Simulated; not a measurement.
**C3H12InNOSi: single points with varied inputs**

Aim: run C3H12InNOSi under a spread of inputs, and see what each costs and gives.

Method: the settings change from run to run; program: unnamed code, Gaussian basis.

2 further runs of the same task are left out: 1 for a known fault of the program, 1 that didn't finish.

## 1. The geometry

The geometry comes from an earlier relaxation with PBE0-D4 in a triple-zeta def2 set; it is a stationary point, not always the lowest conformer. In takes a core potential in def2 sets; no spin-orbit term is included.

SMILES `C[N](C)[In]([CH3])[O][SiH3]`, 19 atoms, charge 0, spin multiplicity 1.

Atoms are counted from 1 here; the program's logs count them from 0.

Bond lengths: C1–N2 1.439 Å, C1–H8 1.093 Å, C1–H9 1.101 Å, C1–H10 1.101 Å, N2–C3 1.438 Å, N2–In4 2.005 Å, C3–H11 1.101 Å, C3–H12 1.091 Å, C3–H13 1.101 Å, In4–C5 2.123 Å, In4–O6 1.996 Å, C5–H14 1.090 Å, C5–H15 1.089 Å, C5–H16 1.090 Å, O6–Si7 1.615 Å, Si7–H17 1.490 Å, Si7–H18 1.495 Å, Si7–H19 1.495 Å. Angles: N2–C1–H8 111.4°, N2–C1–H9 111.7°, N2–C1–H10 111.8°, H8–C1–H9 107.4°, H8–C1–H10 107.4°, H9–C1–H10 106.9°, C1–N2–C3 112.8°, C1–N2–In4 122.6°, C3–N2–In4 124.5°, N2–C3–H11 111.7°, N2–C3–H12 111.4°, N2–C3–H13 111.5°, H11–C3–H12 107.5°, H11–C3–H13 107.1°, H12–C3–H13 107.4°, N2–In4–C5 132.8°, N2–In4–O6 111.1°, C5–In4–O6 116.1° and more.

## 2. r2SCANh/def2-SVPD

Options: high accuracy, the search for lower states set to light.

The input, in.yaml:

```yaml
crystal:
  periodic: [false, false, false]
  atoms:
    - {symbol: C, position_ang: [2.019189, -0.146565, -1.547658]}
    - {symbol: N, position_ang: [1.130232, 0.001595, -0.426248]}
    - {symbol: C, position_ang: [1.827018, 0.210999, 0.814107]}
    - {symbol: In, position_ang: [-0.863738, -0.098090, -0.606349]}
    - {symbol: C, position_ang: [-2.148604, -0.381067, -2.272952]}
    - {symbol: O, position_ang: [-1.757897, 0.132079, 1.163175]}
    - {symbol: Si, position_ang: [-1.541275, 0.289899, 2.755542]}
    - {symbol: H, position_ang: [1.465627, -0.301747, -2.477820]}
    - {symbol: H, position_ang: [2.652487, 0.743580, -1.686743]}
    - {symbol: H, position_ang: [2.697677, -1.004884, -1.421942]}
    - {symbol: H, position_ang: [2.491635, -0.632972, 1.055046]}
    - {symbol: H, position_ang: [1.131390, 0.328534, 1.646751]}
    - {symbol: H, position_ang: [2.453435, 1.115585, 0.778114]}
    - {symbol: H, position_ang: [-2.821741, 0.472694, -2.348785]}
    - {symbol: H, position_ang: [-1.578023, -0.478506, -3.195183]}
    - {symbol: H, position_ang: [-2.741201, -1.281759, -2.114005]}
    - {symbol: H, position_ang: [-2.857365, 0.329533, 3.453575]}
    - {symbol: H, position_ang: [-0.804978, 1.544501, 3.100454]}
    - {symbol: H, position_ang: [-0.753867, -0.843429, 3.330910]}
basis:
  gaussian: {orbitals: def2-SVPD}
hamiltonian: {xc: {name: r2SCANh}}
accuracy: high
scf: {lower_state_search: light}
```

Started as:

```
$ dft run in.yaml --threads 2 --pin off --events-out ev --progress --plain --max-ram 32768MiB --backend cpu
```

What it wrote:

```text
Functional definition: r2SCANh
  name "r2SCANh"
  cite "Bursch, Neugebauer, Ehlert & Grimme, J. Chem. Phys. 156, 134105 (2022) doi:10.1063/5.0086040"
  cite "Furness, Kaplan, Ning, Perdew & Sun, J. Phys. Chem. Lett. 11, 8208 (2020) doi:10.1021/acs.jpclett.0c02405"
  cite "Furness, Kaplan, Ning, Perdew & Sun, J. Phys. Chem. Lett. 11, 9248 (2020) doi:10.1021/acs.jpclett.0c03077"
  parent r2scan
  parameter a = 0.1
  parameter k0 = 0.174
  parameter k1 = 0.065
  parameter a1 = 4.9479
  exchange = (1 - a)*r2scan_x(k0 = k0, k1 = k1, a1 = a1) + a*exact_x
  correlation = r2scan_c
5355 factors; integrals over basis functions are off by at most 3.8e-9 eV
mean field evaluation 1: about -19866.7877 eV, gradient 9.2e1 eV
mean field evaluation 2: about -19817.4512 eV, gradient 1.7e2 eV
mean field evaluation 4: about -19885.1353 eV, gradient 1.1e1 eV
mean field evaluation 8: about -19885.4247 eV, gradient 3.4e-1 eV
mean field evaluation 16: about -19885.5172 eV, gradient 3.3e-4 eV
mean field -19885.51716393 eV, -730.7792768866 hartree, gradient 2.9e-8 eV, S^2 0.000000; 0 other end points of the search recorded, 0 dependent functions left out
reference -19885.51716585 eV, -730.7792769575 hartree; 40, 40 occupied and 215, 215 virtual orbitals, 5355 factors
Total energy: -19885.51716585 eV, -730.7792769575 hartree
```

Run time: 57 s. Hardware: 2 threads of AMD EPYC 7R13, shared host; peak memory 2.7 GiB.

## 3. HSE06/def2-mTZVP

Set apart from the defaults: the search for lower states set to light.

Edit in.yaml of step 2 so:

```diff
@@ -23,5 +23,5 @@
 basis:
-  gaussian: {orbitals: def2-SVPD}
-hamiltonian: {xc: {name: r2SCANh}}
-accuracy: high
+  gaussian: {orbitals: def2-mTZVP}
+hamiltonian: {xc: {name: HSE06}}
 scf: {lower_state_search: light}
+output: {forces: true}
```

Launched as before.

What it wrote:

```text
Functional definition: HSE06
  name "HSE06"
  cite "Heyd, Scuseria & Ernzerhof, J. Chem. Phys. 118, 8207 (2003) doi:10.1063/1.1564060"
  cite "Krukau, Vydrov, Izmaylov & Scuseria, J. Chem. Phys. 125, 224106 (2006) doi:10.1063/1.2404663"
  cite "Heyd & Scuseria, J. Chem. Phys. 120, 7274 (2004) doi:10.1063/1.1668634"
  cite "Ernzerhof & Perdew, J. Chem. Phys. 109, 3313 (1998) doi:10.1063/1.476928"
  cite "Perdew, Burke & Ernzerhof, Phys. Rev. Lett. 77, 3865 (1996) doi:10.1103/PhysRevLett.77.3865"
  parent pbe
  parameter a = 0.25
  parameter omega = 0.11/bohr
  # The whole range is PBE's own exchange, as in plane waves. The composition of these papers is wPBEh.
  exchange = pbe_x - a*pbe_x_sr(omega) + a*exact_x_sr(omega)
  correlation = pbe_c
1947 factors; integrals over basis functions are off by at most 1.1e-3 eV
203 factors; integrals over basis functions are off by at most 4.1e-7 eV
mean field evaluation 1: about -19864.0857 eV, gradient 1.0e2 eV
mean field evaluation 2: about -19806.8045 eV, gradient 1.8e2 eV
mean field evaluation 4: about -19885.8664 eV, gradient 1.3e1 eV
mean field evaluation 8: about -19886.4404 eV, gradient 2.4e0 eV
mean field evaluation 16: about -19886.4528 eV, gradient 3.6e-4 eV
mean field -19886.45277173 eV, -730.8136598392 hartree, gradient 6.3e-5 eV, S^2 0.000000; 0 other end points of the search recorded, 0 dependent functions left out
the calculation of the forces begins
reference -19886.45284254 eV, -730.8136624414 hartree; 40, 40 occupied and 154, 154 virtual orbitals, 1947 factors
Total energy: -19886.45284254 eV, -730.8136624414 hartree
Atom 0 at     2.019189    -0.146565    -1.547658 Å, force     0.057621    -0.003107    -0.030338 eV/Å
Atom 1 at     1.130232     0.001595    -0.426248 Å, force     0.174866     0.004863    -0.014954 eV/Å
Atom 2 at     1.827018     0.210999     0.814107 Å, force     0.045046     0.008917     0.042787 eV/Å
Atom 3 at    -0.863738    -0.098090    -0.606349 Å, force    -0.079762    -0.019867    -0.107725 eV/Å
Atom 4 at    -2.148604    -0.381067    -2.272952 Å, force    -0.009704     0.000084    -0.008919 eV/Å
Atom 5 at    -1.757897     0.132079     1.163175 Å, force    -0.183326    -0.000214    -0.064084 eV/Å
Atom 6 at    -1.541275     0.289899     2.755542 Å, force     0.022414     0.022471     0.222589 eV/Å
Atom 7 at     1.465627    -0.301747    -2.477820 Å, force     0.014278    -0.001389    -0.013001 eV/Å
Atom 8 at     2.652487     0.743580    -1.686743 Å, force     0.006040    -0.000911    -0.015010 eV/Å
Atom 9 at     2.697677    -1.004884    -1.421942 Å, force     0.006786    -0.003520    -0.013715 eV/Å
Atom 10 at     2.491635    -0.632972     1.055046 Å, force     0.004469    -0.000746     0.011567 eV/Å
Atom 11 at     1.131390     0.328534     1.646751 Å, force     0.017927     0.000008    -0.002203 eV/Å
Atom 12 at     2.453435     1.115585     0.778114 Å, force     0.004079     0.004938     0.012066 eV/Å
Atom 13 at    -2.821741     0.472694    -2.348785 Å, force    -0.020766    -0.018121    -0.040747 eV/Å
Atom 14 at    -1.578023    -0.478506    -3.195183 Å, force    -0.038540    -0.005154    -0.026620 eV/Å
Atom 15 at    -2.741201    -1.281759    -2.114005 Å, force    -0.022864     0.003284    -0.043391 eV/Å
Atom 16 at    -2.857365     0.329533     3.453575 Å, force    -0.020638     0.001873     0.025125 eV/Å
Atom 17 at    -0.804978     1.544501     3.100454 Å, force     0.010318     0.024015     0.031359 eV/Å
Atom 18 at    -0.753867    -0.843429     3.330910 Å, force     0.011755    -0.017425     0.035214 eV/Å
Dipole moment:     0.168857    -0.090749    -0.671043 e Å
```

Run time: 9 s. Hardware: 2 threads of AMD EPYC 7R13, shared host; peak memory 0.94 GiB.

Largest force 0.225 eV/Å, dipole 3.35 D.

## 4. CAM-B3LYP/def2-TZVP

Set apart from the defaults: multiplicity 3, D3(BJ) dispersion, high accuracy.

Edit in.yaml of step 3 so:

```diff
@@ -23,5 +23,5 @@
 basis:
-  gaussian: {orbitals: def2-mTZVP}
-hamiltonian: {xc: {name: HSE06}}
-scf: {lower_state_search: light}
-output: {forces: true}
+  gaussian: {orbitals: def2-TZVP}
+magnetization: {spin_polarized: true, initial_magnetization: 2}
+hamiltonian: {xc: {name: CAM-B3LYP}, dispersion: d3bj}
+accuracy: high
```

Started as:

```
$ dft run in.yaml --threads 2 --pin off --events-out ev --progress --plain --max-ram 32768MiB --backend cuda --devices 0, --max-vram 18GiB
```

What it wrote:

```text
Functional definition: CAM-B3LYP
  name "CAM-B3LYP"
  cite "Yanai, Tew & Handy, Chem. Phys. Lett. 393, 51 (2004) doi:10.1016/j.cplett.2004.06.011"
  cite "Iikura, Tsuneda, Yanai & Hirao, J. Chem. Phys. 115, 3540 (2001) doi:10.1063/1.1383587"
  cite "Becke, Phys. Rev. A 38, 3098 (1988) doi:10.1103/PhysRevA.38.3098"
  cite "Lee, Yang & Parr, Phys. Rev. B 37, 785 (1988) doi:10.1103/PhysRevB.37.785"
  cite "Vosko, Wilk & Nusair, Can. J. Phys. 58, 1200 (1980) doi:10.1139/p80-159"
  parameter alpha = 0.19
  parameter beta = 0.46
  parameter omega = 0.33/bohr
  parameter ac = 0.81
  # Exact exchange under (alpha + beta erf(omega r))/r, Becke's under what is left of 1/r.
  exchange = (1 - alpha - beta)*b88_x + beta*b88_x_sr(omega) + alpha*exact_x + beta*exact_x_lr(omega)
  correlation = (1 - ac)*vwn5_c + ac*lyp_c
6132 factors; integrals over basis functions are off by at most 1.4e-7 eV
916 factors; integrals over basis functions are off by at most 2.4e-9 eV
mean field evaluation 1: about -19876.6516 eV, gradient 6.2e1 eV
mean field evaluation 2: about -19849.9595 eV, gradient 9.9e1 eV
mean field evaluation 4: about -19891.8173 eV, gradient 4.5e0 eV
mean field evaluation 8: about -19892.0057 eV, gradient 6.7e-1 eV
mean field evaluation 16: about -19892.0165 eV, gradient 3.2e-2 eV
mean field evaluation 32: about -19892.0223 eV, gradient 7.4e-6 eV
mean field -19892.02234003 eV, -731.0183376989 hartree, gradient 2.7e-8 eV, S^2 2.009659; 2 other end points of the search recorded, 0 dependent functions left out
reference -19892.02237001 eV, -731.0183388007 hartree; 41, 39 occupied and 273, 275 virtual orbitals, 6132 factors
Total energy: -19892.40877238 eV, -731.0325388261 hartree
```

It took 28 s on 1 × H100 (card shared with other runs) with 2 threads of AMD EPYC 7R13, shared host; peak host memory 1.6 GiB.

⟨S²⟩ 2.010.

## 5. PBE-QIDH/def2-TZVPD

Set apart from the defaults: high accuracy.

Edit in.yaml of step 4 so:

```diff
@@ -23,5 +23,5 @@
 basis:
-  gaussian: {orbitals: def2-TZVP}
-magnetization: {spin_polarized: true, initial_magnetization: 2}
-hamiltonian: {xc: {name: CAM-B3LYP}, dispersion: d3bj}
+  gaussian: {orbitals: def2-TZVPD}
+hamiltonian: {xc: {name: PBE-QIDH}}
 accuracy: high
+output: {forces: true}
```

Launched as before.

What it wrote:

```text
Functional definition: PBE-QIDH
  name "PBE-QIDH"
  cite "Brémond, Sancho-García, Pérez-Jiménez & Adamo, J. Chem. Phys. 141, 031101 (2014) doi:10.1063/1.4890314"
  cite "Perdew, Burke & Ernzerhof, Phys. Rev. Lett. 77, 3865 (1996) doi:10.1103/PhysRevLett.77.3865"
  parameter a = 3^(-1/3)
  parameter c = 1/3
  exchange = (1 - a)*pbe_x + a*exact_x
  correlation = (1 - c)*pbe_c + c*(mp2_os + mp2_ss)
6859 factors; integrals over basis functions are off by at most 3.4e-8 eV
mean field evaluation 1: about -19855.2895 eV, gradient 7.0e1 eV
mean field evaluation 2: about -19855.3871 eV, gradient 7.0e1 eV
mean field evaluation 4: about -19865.1172 eV, gradient 8.8e0 eV
mean field evaluation 8: about -19865.2798 eV, gradient 5.9e-1 eV
mean field evaluation 16: about -19865.2805 eV, gradient 4.2e-4 eV
mean field -19865.28049257 eV, -730.0355929312 hartree, gradient 4.0e-8 eV, S^2 0.000000; 0 other end points of the search recorded, 0 dependent functions left out
14 core orbitals not correlated: weight in the atoms' cores, before any rotation towards them, 1.000 or more for the frozen orbitals, at most 0.000 for the correlated occupied ones
reference -19865.28049489 eV, -730.0355930166 hartree; 26, 26 occupied and 355, 355 virtual orbitals, 6859 factors
second order -42.30093357 eV of doubles, -0.00000000 eV of singles
the calculation of the forces begins
Total energy: -19879.38080609 eV, -730.5537698954 hartree
Atom 0 at     2.019189    -0.146565    -1.547658 Å, force     0.115816    -0.004647    -0.054135 eV/Å
Atom 1 at     1.130232     0.001595    -0.426248 Å, force    -0.194649    -0.014095    -0.032963 eV/Å
Atom 2 at     1.827018     0.210999     0.814107 Å, force     0.103091     0.013903     0.071312 eV/Å
Atom 3 at    -0.863738    -0.098090    -0.606349 Å, force     0.032946     0.018217     0.092959 eV/Å
Atom 4 at    -2.148604    -0.381067    -2.272952 Å, force     0.039315     0.008343     0.042352 eV/Å
Atom 5 at    -1.757897     0.132079     1.163175 Å, force     0.132408    -0.010890    -0.038451 eV/Å
Atom 6 at    -1.541275     0.289899     2.755542 Å, force    -0.029496     0.005302     0.035182 eV/Å
Atom 7 at     1.465627    -0.301747    -2.477820 Å, force     0.059597     0.019186     0.116862 eV/Å
Atom 8 at     2.652487     0.743580    -1.686743 Å, force    -0.097759    -0.116381     0.030734 eV/Å
Atom 9 at     2.697677    -1.004884    -1.421942 Å, force    -0.103393     0.115213    -0.003511 eV/Å
Atom 10 at     2.491635    -0.632972     1.055046 Å, force    -0.095760     0.108924    -0.047867 eV/Å
Atom 11 at     1.131390     0.328534     1.646751 Å, force     0.075025    -0.015480    -0.108908 eV/Å
Atom 12 at     2.453435     1.115585     0.778114 Å, force    -0.090738    -0.121523    -0.009745 eV/Å
Atom 13 at    -2.821741     0.472694    -2.348785 Å, force     0.073950    -0.095708     0.006616 eV/Å
Atom 14 at    -1.578023    -0.478506    -3.195183 Å, force    -0.070769     0.009738     0.097343 eV/Å
Atom 15 at    -2.741201    -1.281759    -2.114005 Å, force     0.063707     0.098825    -0.019885 eV/Å
Atom 16 at    -2.857365     0.329533     3.453575 Å, force     0.130440    -0.004802    -0.072021 eV/Å
Atom 17 at    -0.804978     1.544501     3.100454 Å, force    -0.069582    -0.120112    -0.041913 eV/Å
Atom 18 at    -0.753867    -0.843429     3.330910 Å, force    -0.074151     0.105987    -0.063962 eV/Å
Dipole moment:     0.166168    -0.091438    -0.675906 e Å
```

Wall time 33 s (1 × H100 (card shared with other runs) with 2 threads of AMD EPYC 7R13, shared host); peak host memory 6.2 GiB.

Largest force 0.198 eV/Å, dipole 3.37 D.

## 6. B97/def2-TZVPP

This run has multiplicity 3, density fitting with def2-universal-jkfit.

Edit in.yaml of step 5 so:

```diff
@@ -23,5 +23,5 @@
 basis:
-  gaussian: {orbitals: def2-TZVPD}
-hamiltonian: {xc: {name: PBE-QIDH}}
-accuracy: high
+  gaussian: {orbitals: def2-TZVPP, fitting: {mean_field: def2-universal-jkfit}}
+magnetization: {spin_polarized: true, initial_magnetization: 2}
+hamiltonian: {xc: {name: B97}}
 output: {forces: true}
```

The command is unchanged.

What it wrote:

```text
Functional definition: B97
  name "B97"
  cite "Becke, J. Chem. Phys. 107, 8554 (1997) doi:10.1063/1.475007"
  parameter cx = 0.1943
  parameter cx0 = 0.8094
  parameter cx1 = 0.5073
  parameter cx2 = 0.7481
  parameter css0 = 0.1737
  parameter css1 = 2.3487
  parameter css2 = -2.4868
  parameter cos0 = 0.9454
  parameter cos1 = 0.7471
  parameter cos2 = -4.5961
  exchange = spin_sum(e_x_unif_s*poly(b97_u_x, cx0, cx1, cx2)) + cx*exact_x
  correlation = spin_sum(e_c_pw_same_spin*poly(b97_u_same, css0, css1, css2))
      + integral(e_c_pw_opposite_spin*poly(b97_u_opposite, cos0, cos1, cos2))
941 factors; integrals over basis functions are off by at most 1.1e0 eV
mean field evaluation 1: about -19872.7619 eV, gradient 7.0e1 eV
mean field evaluation 2: about -19780.1061 eV, gradient 1.4e2 eV
mean field evaluation 4: about -19892.5288 eV, gradient 8.3e0 eV
mean field evaluation 8: about -19892.9941 eV, gradient 3.2e-1 eV
mean field evaluation 16: about -19892.9967 eV, gradient 2.3e-2 eV
mean field evaluation 32: about -19892.9968 eV, gradient 8.9e-6 eV
mean field -19892.99684069 eV, -731.0541499379 hartree, gradient 5.4e-6 eV, S^2 2.007240; 3 other end points of the search recorded, 0 dependent functions left out
the calculation of the forces begins
reference -19892.99689619 eV, -731.0541519776 hartree; 41, 39 occupied and 374, 376 virtual orbitals, 941 factors
Total energy: -19892.99689619 eV, -731.0541519776 hartree
Atom 0 at     2.019189    -0.146565    -1.547658 Å, force     0.393403    -0.082097    -0.707770 eV/Å
Atom 1 at     1.130232     0.001595    -0.426248 Å, force     5.275161     0.398790     0.457895 eV/Å
Atom 2 at     1.827018     0.210999     0.814107 Å, force     0.172741     0.149080     0.725477 eV/Å
Atom 3 at    -0.863738    -0.098090    -0.606349 Å, force    -3.661312    -0.664216    -0.349631 eV/Å
Atom 4 at    -2.148604    -0.381067    -2.272952 Å, force    -0.822509     0.020450    -1.043851 eV/Å
Atom 5 at    -1.757897     0.132079     1.163175 Å, force    -0.538752     0.235914     0.869824 eV/Å
Atom 6 at    -1.541275     0.289899     2.755542 Å, force    -0.277377    -0.015270     0.050056 eV/Å
Atom 7 at     1.465627    -0.301747    -2.477820 Å, force    -0.219294    -0.010555     0.074933 eV/Å
Atom 8 at     2.652487     0.743580    -1.686743 Å, force    -0.051157    -0.067761     0.192301 eV/Å
Atom 9 at     2.697677    -1.004884    -1.421942 Å, force    -0.066695     0.119618     0.167731 eV/Å
Atom 10 at     2.491635    -0.632972     1.055046 Å, force    -0.017840     0.052157    -0.198269 eV/Å
Atom 11 at     1.131390     0.328534     1.646751 Å, force    -0.164531    -0.033532    -0.113787 eV/Å
Atom 12 at     2.453435     1.115585     0.778114 Å, force     0.002702    -0.114760    -0.159733 eV/Å
Atom 13 at    -2.821741     0.472694    -2.348785 Å, force    -0.168662     0.138663    -0.098054 eV/Å
Atom 14 at    -1.578023    -0.478506    -3.195183 Å, force     0.042934    -0.017861    -0.154281 eV/Å
Atom 15 at    -2.741201    -1.281759    -2.114005 Å, force    -0.075395    -0.153309     0.038013 eV/Å
Atom 16 at    -2.857365     0.329533     3.453575 Å, force     0.063733     0.013579     0.102284 eV/Å
Atom 17 at    -0.804978     1.544501     3.100454 Å, force     0.059403     0.022109     0.075157 eV/Å
Atom 18 at    -0.753867    -0.843429     3.330910 Å, force     0.053449     0.009002     0.071706 eV/Å
Dipole moment:     1.466419     0.074759    -0.499624 e Å
```

Wall time 17 s (1 × H100 (card shared with other runs) with 2 threads of AMD EPYC 7R13, shared host); peak host memory 1.1 GiB.

Largest force 5.310 eV/Å, dipole 7.45 D, ⟨S²⟩ 2.007.

## 7. PBEsol/x2c-TZVPPall

Set apart from the defaults: a grid of angular degree 47, a point charge of 1.00 e beside it.

Edit in.yaml of step 6 so:

```diff
@@ -23,5 +23,4 @@
 basis:
-  gaussian: {orbitals: def2-TZVPP, fitting: {mean_field: def2-universal-jkfit}}
-magnetization: {spin_polarized: true, initial_magnetization: 2}
-hamiltonian: {xc: {name: B97}}
+  gaussian: {orbitals: x2c-TZVPPall, final_grid: {core_spheres: 20, valence_spheres: 16, degree: 47}, point_charges: [{charge: 1.00, position_ang: [6.174, -0.325, 0.866]}]}
+hamiltonian: {xc: {name: PBEsol}}
 output: {forces: true}
```

Same command.

What it wrote:

```text
Functional definition: PBEsol
  name "PBEsol"
  cite "Perdew et al., Phys. Rev. Lett. 100, 136406 (2008) doi:10.1103/PhysRevLett.100.136406"
  cite "Perdew, Burke & Ernzerhof, Phys. Rev. Lett. 77, 3865 (1996) doi:10.1103/PhysRevLett.77.3865"
  parent pbesol
  exchange = pbesol_x
  correlation = pbesol_c
2409 factors; their error is unknown
mean field evaluation 1: about -174604.9461 eV, gradient 1.2e2 eV
mean field evaluation 2: about -174485.5175 eV, gradient 2.4e2 eV
mean field evaluation 4: about -174634.4474 eV, gradient 2.7e1 eV
mean field evaluation 8: about -174636.0372 eV, gradient 5.7e-1 eV
mean field evaluation 16: about -174635.9958 eV, gradient 3.8e-3 eV
mean field -174635.99582430 eV, -6417.7544740134 hartree, gradient 4.9e-5 eV, S^2 0.000000; 0 other end points of the search recorded, 0 dependent functions left out
the calculation of the forces begins
reference -174635.99588544 eV, -6417.7544762603 hartree; 54, 54 occupied and 371, 371 virtual orbitals, 2409 factors
Total energy: -174635.99588544 eV, -6417.7544762603 hartree
Relativity: scalar
Atom 0 at     2.019189    -0.146565    -1.547658 Å, force    -0.351141     0.114817     0.327255 eV/Å
Atom 1 at     1.130232     0.001595    -0.426248 Å, force     0.575513     0.005627     0.170397 eV/Å
Atom 2 at     1.827018     0.210999     0.814107 Å, force    -0.368685     0.025962    -0.535092 eV/Å
Atom 3 at    -0.863738    -0.098090    -0.606349 Å, force    -0.631016    -0.039800    -0.129163 eV/Å
Atom 4 at    -2.148604    -0.381067    -2.272952 Å, force     0.206388     0.031907     0.159280 eV/Å
Atom 5 at    -1.757897     0.132079     1.163175 Å, force     0.030011    -0.049955    -0.501657 eV/Å
Atom 6 at    -1.541275     0.289899     2.755542 Å, force    -0.080288     0.042278     0.361826 eV/Å
Atom 7 at     1.465627    -0.301747    -2.477820 Å, force    -0.095907    -0.048855    -0.243373 eV/Å
Atom 8 at     2.652487     0.743580    -1.686743 Å, force     0.204023     0.350052    -0.078838 eV/Å
Atom 9 at     2.697677    -1.004884    -1.421942 Å, force     0.247995    -0.397505     0.034363 eV/Å
Atom 10 at     2.491635    -0.632972     1.055046 Å, force     0.285111    -0.472673     0.133538 eV/Å
Atom 11 at     1.131390     0.328534     1.646751 Å, force    -0.198663     0.025119     0.291142 eV/Å
Atom 12 at     2.453435     1.115585     0.778114 Å, force     0.218939     0.417094    -0.012218 eV/Å
Atom 13 at    -2.821741     0.472694    -2.348785 Å, force    -0.151311     0.248866     0.027293 eV/Å
Atom 14 at    -1.578023    -0.478506    -3.195183 Å, force     0.167089    -0.023139    -0.238531 eV/Å
Atom 15 at    -2.741201    -1.281759    -2.114005 Å, force    -0.130877    -0.246640     0.093446 eV/Å
Atom 16 at    -2.857365     0.329533     3.453575 Å, force    -0.118614     0.000260     0.050302 eV/Å
Atom 17 at    -0.804978     1.544501     3.100454 Å, force     0.143323     0.163492     0.029063 eV/Å
Atom 18 at    -0.753867    -0.843429     3.330910 Å, force     0.148990    -0.154516     0.061918 eV/Å
Dipole moment:    -0.341657    -0.065135    -0.743943 e Å
```

Wall time 8 s (1 × H100 (card shared with other runs) with 2 threads of AMD EPYC 7R13, shared host); peak host memory 0.99 GiB.

Largest force 0.650 eV/Å, dipole 3.94 D.

(Continued in part 2 of 2.)
